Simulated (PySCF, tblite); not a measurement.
# C₇H₁₈Cl₂SSi₂: geometry, infrared bands, NMR shifts and electronic excitations

Wanted: the infrared bands, NMR shifts and electronic excitations of C₇H₁₈Cl₂SSi₂ (`CCCCS[Si@](C)(Cl)[Si](C)(C)Cl`), by calculation.

The runs use tblite 0.8.0 and PySCF 2.14.0, with density-fitted response routines of our own; the level of theory stands in each step. All values are computed, except where a source is named. Atoms count from 0, in the outputs and in this text.

**The experiment to reproduce.**

From U. Herzog, Habilitationsschrift, TU Bergakademie Freiberg, 2002/2003, for a solution: ²⁹Si shift of Si5 against TMS 20.1 ppm; ²⁹Si shift of Si8 against TMS 16.7 ppm.

The results are compared with them further down.

## Step 1: The molecule as given

30 atoms, charge 0, multiplicity 1; geometry from: force field or distance geometry start.

Bonds of the start (Å): C0–C1 1.49, C1–C2 1.50, C2–C3 1.52, C3–S4 1.82, S4–Si5 2.14, Si5–C6 1.86, Si5–Cl7 2.10, Si5–Si8 2.20, Si8–C9 1.86, Si8–C10 1.86, Si8–Cl11 2.09, C0–H12 1.11, C0–H13 1.11, C0–H14 1.10, C1–H15 1.12, C1–H16 1.11, C2–H17 1.11, C2–H18 1.11, C3–H19 1.13, C3–H20 1.11, C6–H21 1.10, C6–H22 1.10, C6–H23 1.11, C9–H24 1.11, C9–H25 1.11, C9–H26 1.10, C10–H27 1.11, C10–H28 1.11, C10–H29 1.11.

## Step 2: Optimising the geometry with GFN2-xTB

The job: settings as JSON, then the geometry in Å.

```
{"job": {"kind": "relax", "xc": "GFN2-xTB", "basis": "xTB"}, "charge": 0, "multiplicity": 1}
C      4.189700     0.909000    -0.383700
C      3.862800    -0.098500     0.664500
C      2.405400    -0.386700     0.861700
C      1.588600     0.829500     1.248200
S     -0.173100     0.450000     1.478700
Si    -0.957800    -0.064900    -0.443700
C     -0.378400    -1.784600    -0.847400
Cl    -0.055800     1.226700    -1.830500
Si    -3.138900     0.185400    -0.617900
C     -4.116100    -1.328600    -0.146600
C     -3.782800     1.628500     0.371800
Cl    -3.559300     0.578200    -2.631300
H      5.296200     0.924500    -0.489300
H      3.890200     1.947200    -0.119800
H      3.798200     0.593400    -1.363900
H      4.317700    -1.069200     0.332200
H      4.390200     0.147000     1.611400
H      1.970000    -0.826600    -0.064800
H      2.306600    -1.127500     1.686400
H      2.012200     1.280700     2.192300
H      1.679100     1.564900     0.420000
H      0.392100    -1.719700    -1.635700
H     -1.249400    -2.380700    -1.149800
H      0.043800    -2.264400     0.061900
H     -4.836900    -1.513500    -0.964800
H     -3.477900    -2.225900    -0.017100
H     -4.701500    -1.092000     0.759700
H     -4.454100     2.220500    -0.292600
H     -4.375500     1.223500     1.219500
H     -2.903200     2.202700     0.732800
```

On the command line:

```
$ OMP_NUM_THREADS=2 python probes_run.py task.json out
```

This one command runs all jobs of the session in turn.

Output:

```text
step      E/eV     max force
  0   -1089.63716    2.270
  1   -1089.96317    1.125
  2   -1090.08931    0.536
  3   -1090.15488    0.524
  4   -1090.21720    0.490
  5   -1090.24745    0.326
  6   -1090.26687    0.330
  7   -1090.28161    0.344
  8   -1090.29549    0.376
  9   -1090.30790    0.320
 10   -1090.31732    0.199
 11   -1090.32296    0.135
 12   -1090.32642    0.156
 13   -1090.32999    0.160
 14   -1090.33363    0.149
 15   -1090.33675    0.160
 16   -1090.33959    0.163
 17   -1090.34238    0.135
 18   -1090.34504    0.143
 19   -1090.34742    0.105
 20   -1090.34928    0.119
 21   -1090.35082    0.105
 22   -1090.35228    0.117
 23   -1090.35373    0.127
 24   -1090.35528    0.122
 25   -1090.35689    0.130
 26   -1090.35833    0.092
 27   -1090.35957    0.093
 28   -1090.36075    0.085
 29   -1090.36191    0.101
 30   -1090.36297    0.090
 31   -1090.36383    0.057
 32   -1090.36457    0.061
 33   -1090.36530    0.071
 34   -1090.36597    0.078
 35   -1090.36656    0.067
 36   -1090.36714    0.059
 37   -1090.36783    0.075
 38   -1090.36869    0.097
 39   -1090.36965    0.093
 40   -1090.37051    0.068
 41   -1090.37121    0.063
 42   -1090.37185    0.049
 43   -1090.37252    0.070
 44   -1090.37326    0.076
 45   -1090.37405    0.093
 46   -1090.37484    0.094
 47   -1090.37553    0.063
 48   -1090.37613    0.055
 49   -1090.37674    0.064
 50   -1090.37747    0.096
 51   -1090.37836    0.095
 52   -1090.37938    0.067
 53   -1090.38051    0.072
 54   -1090.38180    0.092
 55   -1090.38347    0.150
 56   -1090.38560    0.167
 57   -1090.38781    0.119
 58   -1090.38962    0.093
 59   -1090.39109    0.090
 60   -1090.39213    0.108
 61   -1090.39354    0.154
 62   -1090.39544    0.101
 63   -1090.39835    0.073
 64   -1090.40036    0.115
 65   -1090.40206    0.095
 66   -1090.40363    0.090
 67   -1090.40517    0.098
 68   -1090.40838    0.152
 69   -1090.41213    0.165
 70   -1090.41776    0.115
 71   -1090.41873    0.127
 72   -1090.42131    0.114
 73   -1090.42372    0.123
 74   -1090.42564    0.094
 75   -1090.42787    0.090
 76   -1090.43040    0.091
 77   -1090.43229    0.089
 78   -1090.43340    0.111
 79   -1090.43528    0.087
 80   -1090.43687    0.069
 81   -1090.43835    0.074
 82   -1090.43956    0.086
 83   -1090.44090    0.095
 84   -1090.44240    0.082
 85   -1090.44407    0.081
 86   -1090.44580    0.091
 87   -1090.44733    0.097
 88   -1090.44816    0.146
 89   -1090.45005    0.087
 90   -1090.45151    0.072
 91   -1090.45379    0.082
 92   -1090.45524    0.076
 93   -1090.45702    0.077
 94   -1090.45853    0.061
 95   -1090.45959    0.069
 96   -1090.46044    0.054
 97   -1090.46121    0.058
 98   -1090.46201    0.052
 99   -1090.46304    0.085
100   -1090.46391    0.089
101   -1090.46503    0.071
102   -1090.46595    0.073
103   -1090.46662    0.060
104   -1090.46715    0.062
105   -1090.46773    0.049
106   -1090.46841    0.060
107   -1090.46901    0.049
108   -1090.46945    0.054
109   -1090.46990    0.046
110   -1090.47026    0.037
111   -1090.47058    0.030
112   -1090.47077    0.033
113   -1090.47109    0.036
114   -1090.47142    0.037
115   -1090.47187    0.041
116   -1090.47236    0.041
117   -1090.47281    0.034
118   -1090.47316    0.033
119   -1090.47342    0.028
120   -1090.47364    0.031
121   -1090.47384    0.033
122   -1090.47400    0.027
123   -1090.47414    0.021
124   -1090.47426    0.019
125   -1090.47438    0.017
126   -1090.47447    0.020
127   -1090.47458    0.020
128   -1090.47468    0.020
129   -1090.47480    0.021
130   -1090.47492    0.018
131   -1090.47505    0.024
132   -1090.47521    0.032
133   -1090.47541    0.035
134   -1090.47563    0.036
135   -1090.47585    0.039
136   -1090.47605    0.032
137   -1090.47626    0.027
138   -1090.47648    0.038
139   -1090.47671    0.036
140   -1090.47693    0.024
141   -1090.47711    0.026
142   -1090.47727    0.026
143   -1090.47742    0.022
144   -1090.47756    0.023
145   -1090.47769    0.024
146   -1090.47781    0.025
147   -1090.47795    0.018
148   -1090.47807    0.026
149   -1090.47819    0.032
150   -1090.47831    0.027
151   -1090.47841    0.017
152   -1090.47848    0.014
153   -1090.47853    0.012
154   -1090.47856    0.011
155   -1090.47859    0.012
156   -1090.47863    0.013
157   -1090.47867    0.014
158   -1090.47872    0.015
159   -1090.47876    0.014
160   -1090.47882    0.016
161   -1090.47889    0.019
162   -1090.47896    0.018
163   -1090.47903    0.013
164   -1090.47907    0.012
165   -1090.47912    0.017
166   -1090.47917    0.020
167   -1090.47923    0.017
168   -1090.47928    0.012
169   -1090.47932    0.014
170   -1090.47937    0.019
171   -1090.47942    0.020
172   -1090.47949    0.016
173   -1090.47954    0.013
174   -1090.47959    0.016
175   -1090.47964    0.017
176   -1090.47969    0.014
177   -1090.47974    0.011
178   -1090.47978    0.010
179   -1090.47981    0.015
180   -1090.47985    0.017
181   -1090.47990    0.015
182   -1090.47994    0.012
183   -1090.47998    0.014
184   -1090.48003    0.017
185   -1090.48009    0.019
186   -1090.48016    0.019
187   -1090.48022    0.018
188   -1090.48028    0.021
189   -1090.48035    0.023
190   -1090.48044    0.027
191   -1090.48053    0.025
192   -1090.48063    0.020
193   -1090.48072    0.019
194   -1090.48081    0.023
195   -1090.48091    0.029
196   -1090.48101    0.023
197   -1090.48109    0.018
198   -1090.48116    0.018
199   -1090.48125    0.024
200   -1090.48136    0.026
201   -1090.48146    0.024
202   -1090.48156    0.021
203   -1090.48169    0.027
204   -1090.48186    0.037
205   -1090.48206    0.033
206   -1090.48226    0.035
207   -1090.48245    0.034
208   -1090.48265    0.041
209   -1090.48286    0.049
210   -1090.48310    0.046
211   -1090.48333    0.034
212   -1090.48352    0.039
213   -1090.48371    0.055
214   -1090.48394    0.056
215   -1090.48415    0.039
216   -1090.48434    0.033
217   -1090.48454    0.028
218   -1090.48477    0.033
219   -1090.48497    0.029
220   -1090.48514    0.024
221   -1090.48528    0.025
222   -1090.48538    0.021
223   -1090.48549    0.019
224   -1090.48560    0.019
225   -1090.48573    0.023
226   -1090.48586    0.022
227   -1090.48601    0.023
228   -1090.48615    0.026
229   -1090.48627    0.036
230   -1090.48647    0.026
231   -1090.48667    0.022
232   -1090.48681    0.025
233   -1090.48696    0.025
234   -1090.48711    0.028
235   -1090.48724    0.028
236   -1090.48737    0.030
237   -1090.48751    0.027
238   -1090.48776    0.028
239   -1090.48790    0.025
240   -1090.48811    0.027
241   -1090.48825    0.029
242   -1090.48833    0.021
243   -1090.48840    0.014
244   -1090.48846    0.019
245   -1090.48851    0.018
246   -1090.48857    0.018
247   -1090.48863    0.017
248   -1090.48869    0.016
249   -1090.48876    0.020
250   -1090.48882    0.022
251   -1090.48890    0.020
252   -1090.48899    0.017
253   -1090.48908    0.021
254   -1090.48915    0.016
255   -1090.48922    0.020
256   -1090.48930    0.018
257   -1090.48937    0.025
258   -1090.48944    0.024
259   -1090.48951    0.014
260   -1090.48956    0.014
261   -1090.48961    0.014
262   -1090.48965    0.015
263   -1090.48970    0.013
264   -1090.48976    0.015
265   -1090.48982    0.016
266   -1090.48988    0.019
267   -1090.48994    0.018
268   -1090.48999    0.012
269   -1090.49003    0.011
270   -1090.49006    0.012
271   -1090.49010    0.014
272   -1090.49012    0.011
273   -1090.49014    0.008
```

Step by step: (not every step is listed)

| step | energy from step 0 (eV) | largest force (eV/Å) |
| --- | --- | --- |
| 0 | 0.0000 | 2.2697 |
| 1 | -0.3260 | 1.1250 |
| 2 | -0.4522 | 0.5365 |
| 3 | -0.5177 | 0.5244 |
| 4 | -0.5800 | 0.4896 |
| 5 | -0.6103 | 0.3259 |
| 6 | -0.6297 | 0.3299 |
| 7 | -0.6445 | 0.3438 |
| 8 | -0.6583 | 0.3756 |
| 34 | -0.7288 | 0.0785 |
| 60 | -0.7550 | 0.1082 |
| 86 | -0.8086 | 0.0914 |
| 112 | -0.8336 | 0.0332 |
| 138 | -0.8393 | 0.0380 |
| 164 | -0.8419 | 0.0124 |
| 190 | -0.8433 | 0.0273 |
| 216 | -0.8472 | 0.0331 |
| 242 | -0.8512 | 0.0209 |
| 268 | -0.8528 | 0.0121 |
| 269 | -0.8529 | 0.0106 |
| 270 | -0.8529 | 0.0119 |
| 271 | -0.8529 | 0.0136 |
| 272 | -0.8530 | 0.0114 |
| 273 | -0.8530 | 0.0083 |

Distances of close pairs at the start and the end, largest changes first:

| bond | before (Å) | after (Å) | change (Å) |
| --- | --- | --- | --- |
| Si5–Si8 | 2.202 | 2.332 | +0.130 |
| Si5–C6 | 1.859 | 1.911 | +0.052 |
| Si5–Cl7 | 2.099 | 2.048 | -0.051 |
| Si8–Cl11 | 2.094 | 2.047 | -0.047 |
| Si8–C10 | 1.865 | 1.908 | +0.043 |
| Si8–C9 | 1.863 | 1.904 | +0.041 |
| S4–Si5 | 2.139 | 2.179 | +0.039 |
| C3–H19 | 1.129 | 1.090 | -0.039 |

The end geometry stands in the next job.

## Step 3: Vibrational analysis with GFN2-xTB

The job: settings as JSON, then the geometry in Å.

```
{"job": {"kind": "ir", "xc": "GFN2-xTB", "basis": "xTB"}, "charge": 0, "multiplicity": 1}
C      4.127343     1.269886    -0.027531
C      3.903683     0.005561     0.794610
C      2.472779    -0.525493     0.694058
C      1.458497     0.421159     1.311315
S     -0.208911    -0.316257     1.419611
Si    -0.894453    -0.345919    -0.648224
C     -0.438467    -2.028447    -1.431066
Cl     0.154056     1.077909    -1.681196
Si    -3.181798     0.107737    -0.622515
C     -4.091543    -1.087002     0.548047
C     -3.572440     1.914827    -0.151287
Cl    -3.908396    -0.208348    -2.509400
H      5.179263     1.546441    -0.015775
H      3.554102     2.102623     0.371752
H      3.826158     1.110173    -1.060663
H      4.583214    -0.773346     0.440681
H      4.143619     0.202722     1.841938
H      2.222607    -0.684342    -0.357307
H      2.409573    -1.489134     1.205526
H      1.721832     0.654623     2.342726
H      1.367724     1.344817     0.744052
H      0.634971    -2.160472    -1.548712
H     -0.891667    -2.124495    -2.413874
H     -0.803293    -2.847248    -0.817159
H     -5.154136    -0.865303     0.596615
H     -3.989497    -2.117555     0.220197
H     -3.690692    -1.021964     1.554590
H     -4.641849     2.110656    -0.163167
H     -3.204787     2.141205     0.845248
H     -3.105512     2.613545    -0.840745
```

Output:

```text
mode    cm-1     km/mol
  1      13.9      0.78
  2      22.3      0.67
  3      31.5      0.16
  4      44.1      0.68
  5      65.3      0.29
  6      75.2      3.40
  7      91.0      0.83
  8      98.6      0.75
  9     109.3      0.02
 10     113.9      0.31
 11     117.0      0.14
 12     121.9      0.21
 13     142.1      0.16
 14     145.0      5.28
 15     157.0      6.64
 16     173.2      3.34
 17     178.6      4.69
 18     192.8     22.13
 19     199.7      8.43
 20     213.3     20.96
 21     267.5      8.81
 22     302.4      5.74
 23     342.6      5.92
 24     429.4     92.35
 25     443.6      6.16
 26     480.2     58.87
 27     505.0     27.63
 28     691.5     34.12
 29     718.5     38.66
 30     733.6      1.74
 31     744.1     23.89
 32     772.9      4.46
 33     792.7      2.25
 34     805.4    142.98
 35     811.7     56.30
 36     816.1    114.73
 37     818.9     13.61
 38     836.7    175.64
 39     842.5    126.96
 40     925.0      0.98
 41     942.8      3.14
 42    1016.0      1.14
 43    1068.3      2.05
 44    1112.9      0.50
 45    1130.7      1.09
 46    1189.6      2.15
 47    1230.0      4.58
 48    1259.4      0.67
 49    1272.8      6.72
 50    1343.1      1.99
 51    1348.9      3.55
 52    1365.4     15.30
 53    1366.8     39.06
 54    1372.0     18.32
 55    1417.2      3.86
 56    1447.3      5.14
 57    1462.1      1.02
 58    1467.4      0.95
 59    1468.4      1.49
 60    1470.7      0.04
 61    1473.1      3.80
 62    1477.1      0.50
 63    1485.1      0.13
 64    1492.9      0.34
 65    1504.0      5.33
 66    1510.3      5.56
 67    2965.3     16.52
 68    2968.3     17.76
 69    2981.5     24.62
 70    2982.2     44.64
 71    2996.6     31.14
 72    3006.0     18.27
 73    3019.4     13.59
 74    3027.9     13.67
 75    3033.1     56.11
 76    3033.4     25.29
 77    3035.3     55.18
 78    3035.8     22.03
 79    3037.7     16.05
 80    3040.0     10.70
 81    3041.0      4.42
 82    3045.0      9.60
 83    3045.7     29.20
 84    3053.0     20.74
```

Which atoms move in the most intense modes:

| cm⁻¹ | km/mol | atoms |
| --- | --- | --- |
| 429 | 92.3 | Cl11 28 %, Si8 20 %, Si5 18 % |
| 480 | 58.9 | Si5 57 %, S4 28 % |
| 805 | 143.0 | H21 39 %, H23 30 %, C6 16 % |
| 812 | 56.3 | H29 20 %, H25 18 %, Si8 15 % |
| 816 | 114.7 | H22 32 %, H23 16 %, C6 12 % |
| 837 | 175.6 | H26 20 %, H28 20 %, H25 14 %, H29 14 % |
| 842 | 127.0 | H24 24 %, H27 20 % |
| 3033 | 56.1 | H14 62 %, H12 25 % |

## Step 4: Relaxing the molecule at PBE0-D3(BJ)/def2-SVP

The job: settings as JSON, then the geometry in Å.

```
{"job": {"xc": "PBE0", "basis": "def2-SVP", "d3": "d3bj", "grid": 1, "shake": 0.01, "kind": "geom"}, "charge": 0, "multiplicity": 1}
C      4.147750     1.244330    -0.023350
C      3.898010     0.001030     0.792450
C      2.452580    -0.527810     0.685410
C      1.491730     0.423420     1.307790
S     -0.211720    -0.322940     1.409060
Si    -0.898360    -0.341100    -0.650610
C     -0.428890    -2.030450    -1.430820
Cl     0.169510     1.083360    -1.686250
Si    -3.183630     0.113140    -0.603160
C     -4.094240    -1.089440     0.558070
C     -3.581300     1.911910    -0.142460
Cl    -3.902590    -0.207430    -2.502700
H      5.150980     1.556650    -0.025370
H      3.537420     2.105390     0.378760
H      3.821710     1.099410    -1.060400
H      4.582690    -0.759290     0.448160
H      4.145560     0.213840     1.839880
H      2.213350    -0.678500    -0.351480
H      2.407420    -1.496960     1.207820
H      1.696890     0.661520     2.347640
H      1.351340     1.345430     0.734410
H      0.642540    -2.180810    -1.557860
H     -0.884570    -2.112930    -2.435450
H     -0.808270    -2.843970    -0.823250
H     -5.138230    -0.877220     0.600160
H     -3.999980    -2.103500     0.219980
H     -3.694410    -1.039150     1.571410
H     -4.634320     2.118190    -0.151790
H     -3.201290     2.134810     0.837250
H     -3.113510     2.627250    -0.855350
```

Output:

```text
step   0  E = -2173.55629335  max force = 0.048649
step   1  E = -2173.56989524  max force = 0.005351
step   2  E = -2173.57056591  max force = 0.002212
step   3  E = -2173.57070276  max force = 0.001270
step   4  E = -2173.57075506  max force = 0.001096
step   5  E = -2173.57075108  max force = 0.001520
step   6  E = -2173.57076730  max force = 0.000857
step   7  E = -2173.57077331  max force = 0.000324
optimisation converged
```

It took 7.6 min on 2 threads of Intel Xeon at 2.70GHz, shared host; peak memory 2.3 GiB.

Relaxation path:

| step | energy from step 0 (eV) | largest force component (eV/Å) |
| --- | --- | --- |
| 0 | 0.0000 | 2.5016 |
| 1 | -0.3701 | 0.2752 |
| 2 | -0.3884 | 0.1137 |
| 3 | -0.3921 | 0.0653 |
| 4 | -0.3935 | 0.0564 |
| 5 | -0.3934 | 0.0782 |
| 6 | -0.3939 | 0.0441 |
| 7 | -0.3940 | 0.0167 |

Close pairs (by a distance rule), those that changed most:

| bond | before (Å) | after (Å) | change (Å) |
| --- | --- | --- | --- |
| Si5–C6 | 1.919 | 1.868 | -0.051 |
| C0–H12 | 1.051 | 1.101 | +0.050 |
| Si8–Cl11 | 2.056 | 2.099 | +0.043 |
| Si5–Cl7 | 2.060 | 2.099 | +0.039 |
| C9–H24 | 1.066 | 1.101 | +0.035 |
| Si8–C9 | 1.904 | 1.871 | -0.033 |
| Si8–C10 | 1.899 | 1.867 | -0.032 |
| C3–S4 | 1.863 | 1.832 | -0.031 |

The next job starts from the end point, and lists it.

| at the end point | value |
| --- | --- |
| point group (found at 0.08 Å tolerance) | C1 |
| rotational constants (GHz, main isotopes) | 0.872, 0.252, 0.236 |
| dipole moment (D) | 1.90 |

[end of part 1 of 2]
